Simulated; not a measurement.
**TiH (quartet): SPW92, PBE, r2SCAN, PBE0, B3LYP, wB97M-V over vertical spin and charge gaps, def2-TZVPP**

Aim: run TiH (quartet) with these functionals over vertical spin and charge gaps, and hold them against the top wave-function level at the same points.

Computed with an electronic-structure code, Gaussian basis. Level: def2-TZVPP, all electrons in the functionals.

To be run: SPW92, PBE, r2SCAN, PBE0, B3LYP, wB97M-V, at charge 0, quartet; charge 0, doublet; charge 0, sextet; charge 1, triplet; charge 1, quintet (not every functional at every point).

32 further runs of the same task are left out: 12 for a known fault of the program, 12 that didn't finish, 8 set aside as unsound or not needed.

### Step 1. The geometry

The geometry is a PBE0/def2-TZVP stationary point (not a proven minimum).

2 atoms, charge 0, spin multiplicity 4.

Atoms are counted from 1 here; the program's logs count them from 0.

Bond lengths: Ti1–H2 1.754 Å.

No dispersion term is added; wB97M-V holds VV10 nonlocal correlation. B3LYP takes the VWN-RPA correlation.

The geometry shown and the zero of energy belong to the point charge 0, quartet. The yardstick, UCCSD(T), and other wave-function levels (R restricted, U unrestricted, valence and pair active spaces) come from earlier runs.

### Step 2. SPW92, charge 0, quartet

in.yaml reads:

```yaml
crystal:
  periodic: [false, false, false]
  atoms:
    - {symbol: Ti, position_ang: [0.000000, 0.000000, 0.000000]}
    - {symbol: H, position_ang: [0.000000, 0.000000, 1.753968]}
basis:
  gaussian: {orbitals: def2-TZVPP}
magnetization: {spin_polarized: true, initial_magnetization: 3}
hamiltonian: {xc: {name: SPW92}}
```

Run with:

```console
$ dft run in.yaml --threads 1 --pin off --events-out ev --progress --plain --max-ram 2393MiB
```

The program printed, cut to the lines that bear on the results:

```text
Functional definition: SPW92
  name "SPW92"
  cite "Dirac, Proc. Camb. Phil. Soc. 26, 376 (1930) doi:10.1017/S0305004100016108"
  cite "Slater, Phys. Rev. 81, 385 (1951) doi:10.1103/PhysRev.81.385"
  cite "Perdew & Wang, Phys. Rev. B 45, 13244 (1992) doi:10.1103/PhysRevB.45.13244"
[...]
491 factors; their error is unknown
[...]
mean field -23071.77351927 eV, -847.8720382233 hartree, gradient 4.8e-6 eV, S^2 3.759995; 21 other end points of the search recorded, 0 dependent functions left out
reference -23071.77355207 eV, -847.8720394287 hartree; 13, 10 occupied and 65, 68 virtual orbitals, 491 factors
Total energy: -23071.77355207 eV, -847.8720394287 hartree
```

Wall time 9 s (1 thread of Arm Neoverse V2, shared host).

From the report: ⟨S²⟩ of the determinant 3.760 (pure quartet: 3.75).

### Step 3. SPW92, charge 0, doublet

in.yaml, as its differences from that of step 2:

```diff
@@ -7,3 +7,3 @@
   gaussian: {orbitals: def2-TZVPP}
-magnetization: {spin_polarized: true, initial_magnetization: 3}
+magnetization: {spin_polarized: true, initial_magnetization: 1}
 hamiltonian: {xc: {name: SPW92}}
```

Launched as before.

The program printed, cut to the lines that bear on the results:

```text
Functional definition: SPW92
  name "SPW92"
  cite "Dirac, Proc. Camb. Phil. Soc. 26, 376 (1930) doi:10.1017/S0305004100016108"
  cite "Slater, Phys. Rev. 81, 385 (1951) doi:10.1103/PhysRev.81.385"
  cite "Perdew & Wang, Phys. Rev. B 45, 13244 (1992) doi:10.1103/PhysRevB.45.13244"
[...]
491 factors; their error is unknown
[...]
mean field -23071.26133552 eV, -847.8532158176 hartree, gradient 3.9e-6 eV, S^2 1.579715; 11 other end points of the search recorded, 0 dependent functions left out
reference -23071.26136858 eV, -847.8532170328 hartree; 12, 11 occupied and 66, 67 virtual orbitals, 491 factors
Total energy: -23071.26136858 eV, -847.8532170328 hartree
```

Run time: 9.5 s. Hardware: 1 thread of Arm Neoverse V2, shared host.

From the report: ⟨S²⟩ of the determinant 1.580 (pure doublet: 0.75). The determinant is far from a pure spin state, so its energy mixes those of several spin states (harmless only where they are near-degenerate, as at dissociation).

From charge 0, quartet: +11.8 kcal/mol.

### Step 4. PBE, charge 0, quartet

in.yaml reads:

```yaml
crystal:
  periodic: [false, false, false]
  atoms:
    - {symbol: Ti, position_ang: [0.000000, 0.000000, 0.000000]}
    - {symbol: H, position_ang: [0.000000, 0.000000, 1.753968]}
basis:
  gaussian: {orbitals: def2-TZVPP}
magnetization: {spin_polarized: true, initial_magnetization: 3}
hamiltonian: {xc: {name: PBE}}
output: {orbitals: {seedname: orbitals}}
```

Same command.

The program printed, cut to the lines that bear on the results:

```text
Functional definition: PBE
  name "PBE"
  cite "Perdew, Burke & Ernzerhof, Phys. Rev. Lett. 77, 3865 (1996) doi:10.1103/PhysRevLett.77.3865"
  parent pbe
[...]
491 factors; their error is unknown
[...]
mean field -23121.92233798 eV, -849.7149733189 hartree, gradient 6.5e-6 eV, S^2 3.761132; 11 other end points of the search recorded, 0 dependent functions left out
reference -23121.92237742 eV, -849.7149747681 hartree; 13, 10 occupied and 65, 68 virtual orbitals, 491 factors
Total energy: -23121.92237742 eV, -849.7149747681 hartree
```

Run time: 20 s. Hardware: 1 thread of Arm Neoverse V2, shared host.

From the report: ⟨S²⟩ of the determinant 3.761 (pure quartet: 3.75).

### Step 5. PBE, charge 0, doublet

in.yaml, as its differences from that of step 4:

```diff
@@ -7,3 +7,3 @@
   gaussian: {orbitals: def2-TZVPP}
-magnetization: {spin_polarized: true, initial_magnetization: 3}
+magnetization: {spin_polarized: true, initial_magnetization: 1}
 hamiltonian: {xc: {name: PBE}}
```

The command is unchanged.

The program printed, cut to the lines that bear on the results:

```text
Functional definition: PBE
  name "PBE"
  cite "Perdew, Burke & Ernzerhof, Phys. Rev. Lett. 77, 3865 (1996) doi:10.1103/PhysRevLett.77.3865"
  parent pbe
[...]
491 factors; their error is unknown
[...]
mean field -23121.45680813 eV, -849.6978654123 hartree, gradient 4.4e-6 eV, S^2 1.630892; 10 other end points of the search recorded, 0 dependent functions left out
reference -23121.45684323 eV, -849.6978667023 hartree; 12, 11 occupied and 66, 67 virtual orbitals, 491 factors
Total energy: -23121.45684323 eV, -849.6978667023 hartree
```

Run time: 21 s. Hardware: 1 thread of Arm Neoverse V2, shared host.

From the report: ⟨S²⟩ of the determinant 1.631 (pure doublet: 0.75). The determinant is far from a pure spin state, so its energy mixes those of several spin states (harmless only where they are near-degenerate, as at dissociation).

From charge 0, quartet: +10.7 kcal/mol.

### Step 6. PBE, charge 0, sextet

in.yaml, as its differences from that of step 5:

```diff
@@ -7,3 +7,3 @@
   gaussian: {orbitals: def2-TZVPP}
-magnetization: {spin_polarized: true, initial_magnetization: 1}
+magnetization: {spin_polarized: true, initial_magnetization: 5}
 hamiltonian: {xc: {name: PBE}}
```

Same command.

The program printed, cut to the lines that bear on the results:

```text
Functional definition: PBE
  name "PBE"
  cite "Perdew, Burke & Ernzerhof, Phys. Rev. Lett. 77, 3865 (1996) doi:10.1103/PhysRevLett.77.3865"
  parent pbe
[...]
491 factors; their error is unknown
[...]
mean field -23118.71796022 eV, -849.5972146082 hartree, gradient 6.5e-6 eV, S^2 8.750264; 13 other end points of the search recorded, 0 dependent functions left out
reference -23118.71800121 eV, -849.5972161145 hartree; 14, 9 occupied and 64, 69 virtual orbitals, 491 factors
Total energy: -23118.71800121 eV, -849.5972161145 hartree
```

It took 12 s on 1 thread of Arm Neoverse V2, shared host.

From the report: ⟨S²⟩ of the determinant 8.750 (pure sextet: 8.75).

From charge 0, quartet: +73.9 kcal/mol.

### Step 7. PBE, charge 1, triplet

in.yaml, as its differences from that of step 6:

```diff
@@ -7,3 +7,4 @@
   gaussian: {orbitals: def2-TZVPP}
-magnetization: {spin_polarized: true, initial_magnetization: 5}
+total_charge: 1
+magnetization: {spin_polarized: true, initial_magnetization: 2}
 hamiltonian: {xc: {name: PBE}}
```

Same command.

The program printed, cut to the lines that bear on the results:

```text
Functional definition: PBE
  name "PBE"
  cite "Perdew, Burke & Ernzerhof, Phys. Rev. Lett. 77, 3865 (1996) doi:10.1103/PhysRevLett.77.3865"
  parent pbe
[...]
491 factors; their error is unknown
[...]
mean field -23115.08415321 eV, -849.4636746637 hartree, gradient 7.0e-6 eV, S^2 2.011290; 11 other end points of the search recorded, 0 dependent functions left out
reference -23115.08419431 eV, -849.4636761742 hartree; 12, 10 occupied and 66, 68 virtual orbitals, 491 factors
Total energy: -23115.08419431 eV, -849.4636761742 hartree
```

Wall time 18 s (1 thread of Arm Neoverse V2, shared host).

From the report: ⟨S²⟩ of the determinant 2.011 (pure triplet: 2.00).

From charge 0, quartet: +157.7 kcal/mol.

### Step 8. PBE, charge 1, quintet

in.yaml, as its differences from that of step 7:

```diff
@@ -8,3 +8,3 @@
 total_charge: 1
-magnetization: {spin_polarized: true, initial_magnetization: 2}
+magnetization: {spin_polarized: true, initial_magnetization: 4}
 hamiltonian: {xc: {name: PBE}}
```

Same command.

The program printed, cut to the lines that bear on the results:

```text
Functional definition: PBE
  name "PBE"
  cite "Perdew, Burke & Ernzerhof, Phys. Rev. Lett. 77, 3865 (1996) doi:10.1103/PhysRevLett.77.3865"
  parent pbe
[...]
491 factors; their error is unknown
[...]
mean field -23112.70459633 eV, -849.3762275612 hartree, gradient 9.4e-6 eV, S^2 6.000313; 21 other end points of the search recorded, 0 dependent functions left out
reference -23112.70464514 eV, -849.3762293549 hartree; 13, 9 occupied and 65, 69 virtual orbitals, 491 factors
Total energy: -23112.70464514 eV, -849.3762293549 hartree
```

Run time: 21 s. Hardware: 1 thread of Arm Neoverse V2, shared host.

From the report: ⟨S²⟩ of the determinant 6.000 (pure quintet: 6.00).

From charge 0, quartet: +212.6 kcal/mol.

### Step 9. r2SCAN, charge 0, quartet

in.yaml reads:

```yaml
crystal:
  periodic: [false, false, false]
  atoms:
    - {symbol: Ti, position_ang: [0.000000, 0.000000, 0.000000]}
    - {symbol: H, position_ang: [0.000000, 0.000000, 1.753968]}
basis:
  gaussian: {orbitals: def2-TZVPP}
magnetization: {spin_polarized: true, initial_magnetization: 3}
hamiltonian: {xc: {name: r2SCAN}}
output: {forces: true}
```

Launched as before.

The program printed, cut to the lines that bear on the results:

```text
Functional definition: r2SCAN
  name "r2SCAN"
  cite "Furness, Kaplan, Ning, Perdew & Sun, J. Phys. Chem. Lett. 11, 8208 (2020) doi:10.1021/acs.jpclett.0c02405"
  cite "Furness, Kaplan, Ning, Perdew & Sun, J. Phys. Chem. Lett. 11, 9248 (2020) doi:10.1021/acs.jpclett.0c03077"
  parent r2scan
[...]
491 factors; their error is unknown
[...]
mean field -23127.36906156 eV, -849.9151367187 hartree, gradient 3.5e-6 eV, S^2 3.771494; 18 other end points of the search recorded, 0 dependent functions left out
[...]
reference -23127.36908335 eV, -849.9151375193 hartree; 13, 10 occupied and 65, 68 virtual orbitals, 491 factors
Total energy: -23127.36908335 eV, -849.9151375193 hartree
Atom 0 at     0.000000     0.000000     0.000000 Å, force    -0.000000     0.000000    -0.006657 eV/Å
Atom 1 at     0.000000     0.000000     1.753968 Å, force     0.000000    -0.000000     0.006657 eV/Å
Dipole moment:    -0.000075    -0.000045    -0.589368 e Å
```

Run time: 44 s. Hardware: 1 thread of Arm Neoverse V2, shared host.

From the report: ⟨S²⟩ of the determinant 3.771 (pure quartet: 3.75).

### Step 10. r2SCAN, charge 0, doublet

in.yaml, as its differences from that of step 9:

```diff
@@ -7,4 +7,3 @@
   gaussian: {orbitals: def2-TZVPP}
-magnetization: {spin_polarized: true, initial_magnetization: 3}
+magnetization: {spin_polarized: true, initial_magnetization: 1}
 hamiltonian: {xc: {name: r2SCAN}}
-output: {forces: true}
```

The command is unchanged.

The program printed, cut to the lines that bear on the results:

```text
Functional definition: r2SCAN
  name "r2SCAN"
  cite "Furness, Kaplan, Ning, Perdew & Sun, J. Phys. Chem. Lett. 11, 8208 (2020) doi:10.1021/acs.jpclett.0c02405"
  cite "Furness, Kaplan, Ning, Perdew & Sun, J. Phys. Chem. Lett. 11, 9248 (2020) doi:10.1021/acs.jpclett.0c03077"
  parent r2scan
[...]
491 factors; their error is unknown
[...]
mean field -23126.74881023 eV, -849.8923429027 hartree, gradient 3.0e-6 eV, S^2 1.661393; 42 other end points of the search recorded, 0 dependent functions left out
reference -23126.74883415 eV, -849.8923437815 hartree; 12, 11 occupied and 66, 67 virtual orbitals, 491 factors
Total energy: -23126.74883415 eV, -849.8923437815 hartree
```

Run time: 2.3 min. Hardware: 1 thread of Arm Neoverse V2, shared host.

From the report: ⟨S²⟩ of the determinant 1.661 (pure doublet: 0.75). The determinant is far from a pure spin state, so its energy mixes those of several spin states (harmless only where they are near-degenerate, as at dissociation).

From charge 0, quartet: +14.3 kcal/mol.

### Step 11. r2SCAN, charge 0, sextet

in.yaml, as its differences from that of step 10:

```diff
@@ -7,3 +7,4 @@
   gaussian: {orbitals: def2-TZVPP}
-magnetization: {spin_polarized: true, initial_magnetization: 1}
+magnetization: {spin_polarized: true, initial_magnetization: 5}
 hamiltonian: {xc: {name: r2SCAN}}
+output: {forces: true}
```

Launched as before.

The program printed, cut to the lines that bear on the results:

```text
Functional definition: r2SCAN
  name "r2SCAN"
  cite "Furness, Kaplan, Ning, Perdew & Sun, J. Phys. Chem. Lett. 11, 8208 (2020) doi:10.1021/acs.jpclett.0c02405"
  cite "Furness, Kaplan, Ning, Perdew & Sun, J. Phys. Chem. Lett. 11, 9248 (2020) doi:10.1021/acs.jpclett.0c03077"
  parent r2scan
[...]
491 factors; their error is unknown
[...]
mean field -23124.22971739 eV, -849.7997679481 hartree, gradient 9.7e-6 eV, S^2 8.750906; 15 other end points of the search recorded, 0 dependent functions left out
[...]
reference -23124.22973715 eV, -849.7997686745 hartree; 14, 9 occupied and 64, 69 virtual orbitals, 491 factors
Total energy: -23124.22973715 eV, -849.7997686745 hartree
Atom 0 at     0.000000     0.000000     0.000000 Å, force    -0.000000     0.000000    -1.656627 eV/Å
Atom 1 at     0.000000     0.000000     1.753968 Å, force     0.000000     0.000000     1.656627 eV/Å
Dipole moment:     0.000000    -0.000000     0.247739 e Å
```

Run time: 39 s. Hardware: 1 thread of Arm Neoverse V2, shared host.

From the report: ⟨S²⟩ of the determinant 8.751 (pure sextet: 8.75).

From charge 0, quartet: +72.4 kcal/mol.

### Step 12. r2SCAN, charge 1, triplet

in.yaml, as its differences from that of step 11:

```diff
@@ -7,4 +7,4 @@
   gaussian: {orbitals: def2-TZVPP}
-magnetization: {spin_polarized: true, initial_magnetization: 5}
+total_charge: 1
+magnetization: {spin_polarized: true, initial_magnetization: 2}
 hamiltonian: {xc: {name: r2SCAN}}
-output: {forces: true}
```

The command is unchanged.

The program printed, cut to the lines that bear on the results:

```text
Functional definition: r2SCAN
  name "r2SCAN"
  cite "Furness, Kaplan, Ning, Perdew & Sun, J. Phys. Chem. Lett. 11, 8208 (2020) doi:10.1021/acs.jpclett.0c02405"
  cite "Furness, Kaplan, Ning, Perdew & Sun, J. Phys. Chem. Lett. 11, 9248 (2020) doi:10.1021/acs.jpclett.0c03077"
  parent r2scan
[...]
491 factors; their error is unknown
[...]
mean field -23120.56404462 eV, -849.6650569588 hartree, gradient 3.1e-6 eV, S^2 2.018638; 15 other end points of the search recorded, 0 dependent functions left out
reference -23120.56405885 eV, -849.6650574816 hartree; 12, 10 occupied and 66, 68 virtual orbitals, 491 factors
Total energy: -23120.56405885 eV, -849.6650574816 hartree
```

It took 45 s on 1 thread of Arm Neoverse V2, shared host.

From the report: ⟨S²⟩ of the determinant 2.019 (pure triplet: 2.00).

From charge 0, quartet: +156.9 kcal/mol.

### Step 13. r2SCAN, charge 1, quintet

in.yaml, as its differences from that of step 12:

```diff
@@ -8,3 +8,4 @@
 total_charge: 1
-magnetization: {spin_polarized: true, initial_magnetization: 2}
+magnetization: {spin_polarized: true, initial_magnetization: 4}
 hamiltonian: {xc: {name: r2SCAN}}
+output: {forces: true}
```

Same command.

The program printed, cut to the lines that bear on the results:

```text
Functional definition: r2SCAN
  name "r2SCAN"
  cite "Furness, Kaplan, Ning, Perdew & Sun, J. Phys. Chem. Lett. 11, 8208 (2020) doi:10.1021/acs.jpclett.0c02405"
  cite "Furness, Kaplan, Ning, Perdew & Sun, J. Phys. Chem. Lett. 11, 9248 (2020) doi:10.1021/acs.jpclett.0c03077"
  parent r2scan
[...]
491 factors; their error is unknown
[...]
mean field -23118.32136435 eV, -849.5826399789 hartree, gradient 6.4e-6 eV, S^2 6.000953; 20 other end points of the search recorded, 0 dependent functions left out
[...]
reference -23118.32138448 eV, -849.5826407185 hartree; 13, 9 occupied and 65, 69 virtual orbitals, 491 factors
Total energy: -23118.32138448 eV, -849.5826407185 hartree
Atom 0 at     0.000000     0.000000     0.000000 Å, force    -0.000000     0.000001    -1.758694 eV/Å
Atom 1 at     0.000000     0.000000     1.753968 Å, force     0.000000    -0.000001     1.758694 eV/Å
Dipole moment:     0.000000     0.026093    -0.026541 e Å
```

Run time: 59 s. Hardware: 1 thread of Arm Neoverse V2, shared host.

From the report: ⟨S²⟩ of the determinant 6.001 (pure quintet: 6.00).

From charge 0, quartet: +208.6 kcal/mol.

### Step 14. PBE0, charge 0, quartet

in.yaml reads:

```yaml
crystal:
  periodic: [false, false, false]
  atoms:
    - {symbol: Ti, position_ang: [0.000000, 0.000000, 0.000000]}
    - {symbol: H, position_ang: [0.000000, 0.000000, 1.753968]}
basis:
  gaussian: {orbitals: def2-TZVPP}
magnetization: {spin_polarized: true, initial_magnetization: 3}
hamiltonian: {xc: {name: PBE0}}
output: {forces: true, orbitals: {seedname: orbitals}}
```

Launched as before.

The program printed, cut to the lines that bear on the results:

```text
Functional definition: PBE0
  name "PBE0"
  cite "Adamo & Barone, J. Chem. Phys. 110, 6158 (1999) doi:10.1063/1.478522"
  cite "Perdew, Burke & Ernzerhof, Phys. Rev. Lett. 77, 3865 (1996) doi:10.1103/PhysRevLett.77.3865"
  parent pbe
[...]
571 factors; their error is unknown
[...]
mean field -23122.74395932 eV, -849.7451673464 hartree, gradient 9.4e-6 eV, S^2 3.762667; 6 other end points of the search recorded, 0 dependent functions left out
[...]
reference -23122.74398951 eV, -849.7451684558 hartree; 13, 10 occupied and 65, 68 virtual orbitals, 571 factors
Total energy: -23122.74398951 eV, -849.7451684558 hartree
Atom 0 at     0.000000     0.000000     0.000000 Å, force    -0.000000    -0.000000    -0.014325 eV/Å
Atom 1 at     0.000000     0.000000     1.753968 Å, force     0.000000     0.000000     0.014325 eV/Å
Dipole moment:    -0.000001    -0.000000    -0.567821 e Å
```

Wall time 9 s (1 thread of Arm Neoverse V2, shared host).

From the report: ⟨S²⟩ of the determinant 3.763 (pure quartet: 3.75).

### Step 15. PBE0, charge 0, doublet

in.yaml reads:

```yaml
crystal:
  periodic: [false, false, false]
  atoms:
    - {symbol: Ti, position_ang: [0.000000, 0.000000, 0.000000]}
    - {symbol: H, position_ang: [0.000000, 0.000000, 1.753968]}
basis:
  gaussian: {orbitals: def2-TZVPP}
magnetization: {spin_polarized: true, initial_magnetization: 1}
hamiltonian: {xc: {name: PBE0}}
output: {orbitals: {seedname: orbitals}}
```

Launched as before.

The program printed, cut to the lines that bear on the results:

```text
Functional definition: PBE0
  name "PBE0"
  cite "Adamo & Barone, J. Chem. Phys. 110, 6158 (1999) doi:10.1063/1.478522"
  cite "Perdew, Burke & Ernzerhof, Phys. Rev. Lett. 77, 3865 (1996) doi:10.1103/PhysRevLett.77.3865"
  parent pbe
[...]
571 factors; their error is unknown
[...]
mean field -23122.17252494 eV, -849.7241675200 hartree, gradient 6.6e-6 eV, S^2 1.753227; 9 other end points of the search recorded, 0 dependent functions left out
reference -23122.17255503 eV, -849.7241686259 hartree; 12, 11 occupied and 66, 67 virtual orbitals, 571 factors
Total energy: -23122.17255503 eV, -849.7241686259 hartree
```

Run time: 29 s. Hardware: 1 thread of Arm Neoverse V2, shared host.

From the report: ⟨S²⟩ of the determinant 1.753 (pure doublet: 0.75). The determinant is far from a pure spin state, so its energy mixes those of several spin states (harmless only where they are near-degenerate, as at dissociation).

From charge 0, quartet: +13.2 kcal/mol.

The fields below are evaluated on a grid from the run's orbitals.

Frontier orbitals at PBE0/def2-TZVPP (alpha spin), with the share of their density that lies nearest to each atom:

```
orbital  energy (eV)           lies on
 HOMO-1        -5.72          Ti1 94 %
   HOMO        -5.72          Ti1 94 %
   LUMO        -2.42  Ti1 91 %; H2 9 %
```

ELF in a plane through or near 2 of the atoms.

Ten even steps from '0' (0.00) to '9' (1.00):
```
0000233443210000000000000000
0012456765410000000000000000
0124678875410000011100000000
1346788864310000244431000000
1346788763200001466652100000
2446666542100003799997510000
2444433454310015999999840000
3332111378752117999999961000
3321000388766228999999982000
2220000475536338999999982000
2220000476746338999999983000
2321000266477337999999982000
2332000024676326999999961000
2333100001243225899999830000
2344311000012224789987510000
1334432110112222456652100000
1234433211112222234431000000
0123444322221111111100000000
0002334332211000000000000000
0000122222110000000000000000
```
The map spans 7.0 Å across and 5.2 Å up, centred on the molecule. Atoms in the plane (x, y in Å): Ti1 (-0.9, 0.0), H2 (0.9, 0.0).

log10 of the density (e/Å³) in the same plane.

Ten even steps from '0' (-4.0) to '9' (2.0):
```
1112222222222221111100000000
1222233333332222221111000000
2222333333333332222221110000
2223333444433333333222110000
2223334444443333333322211000
2233344455544444444332221000
2333444556655445544443321100
2333444567776555555543322110
2333445678887666666544332110
2333445679997666666554332110
2333445679997666666554332110
2333445678887666666544332110
2333444567776655555543322110
2333344455665555544443321100
2233334444454444444333221000
2223333344444443333322211000
2223333334444333333322210000
1222333333333333322221110000
1222222333333222222111000000
1112222222222222111100000000
```
The map spans 7.0 Å across and 5.2 Å up, centred on the molecule. Atoms in the plane (x, y in Å): Ti1 (-0.9, 0.0), H2 (0.9, 0.0).

On the surface of density 0.002 e/bohr³ the electrostatic potential runs from -1.25 to 2.00 V.

The spin density lies nearest to Ti1 92 %; H2 8 % (both signs).

[end of part 1 of 3]
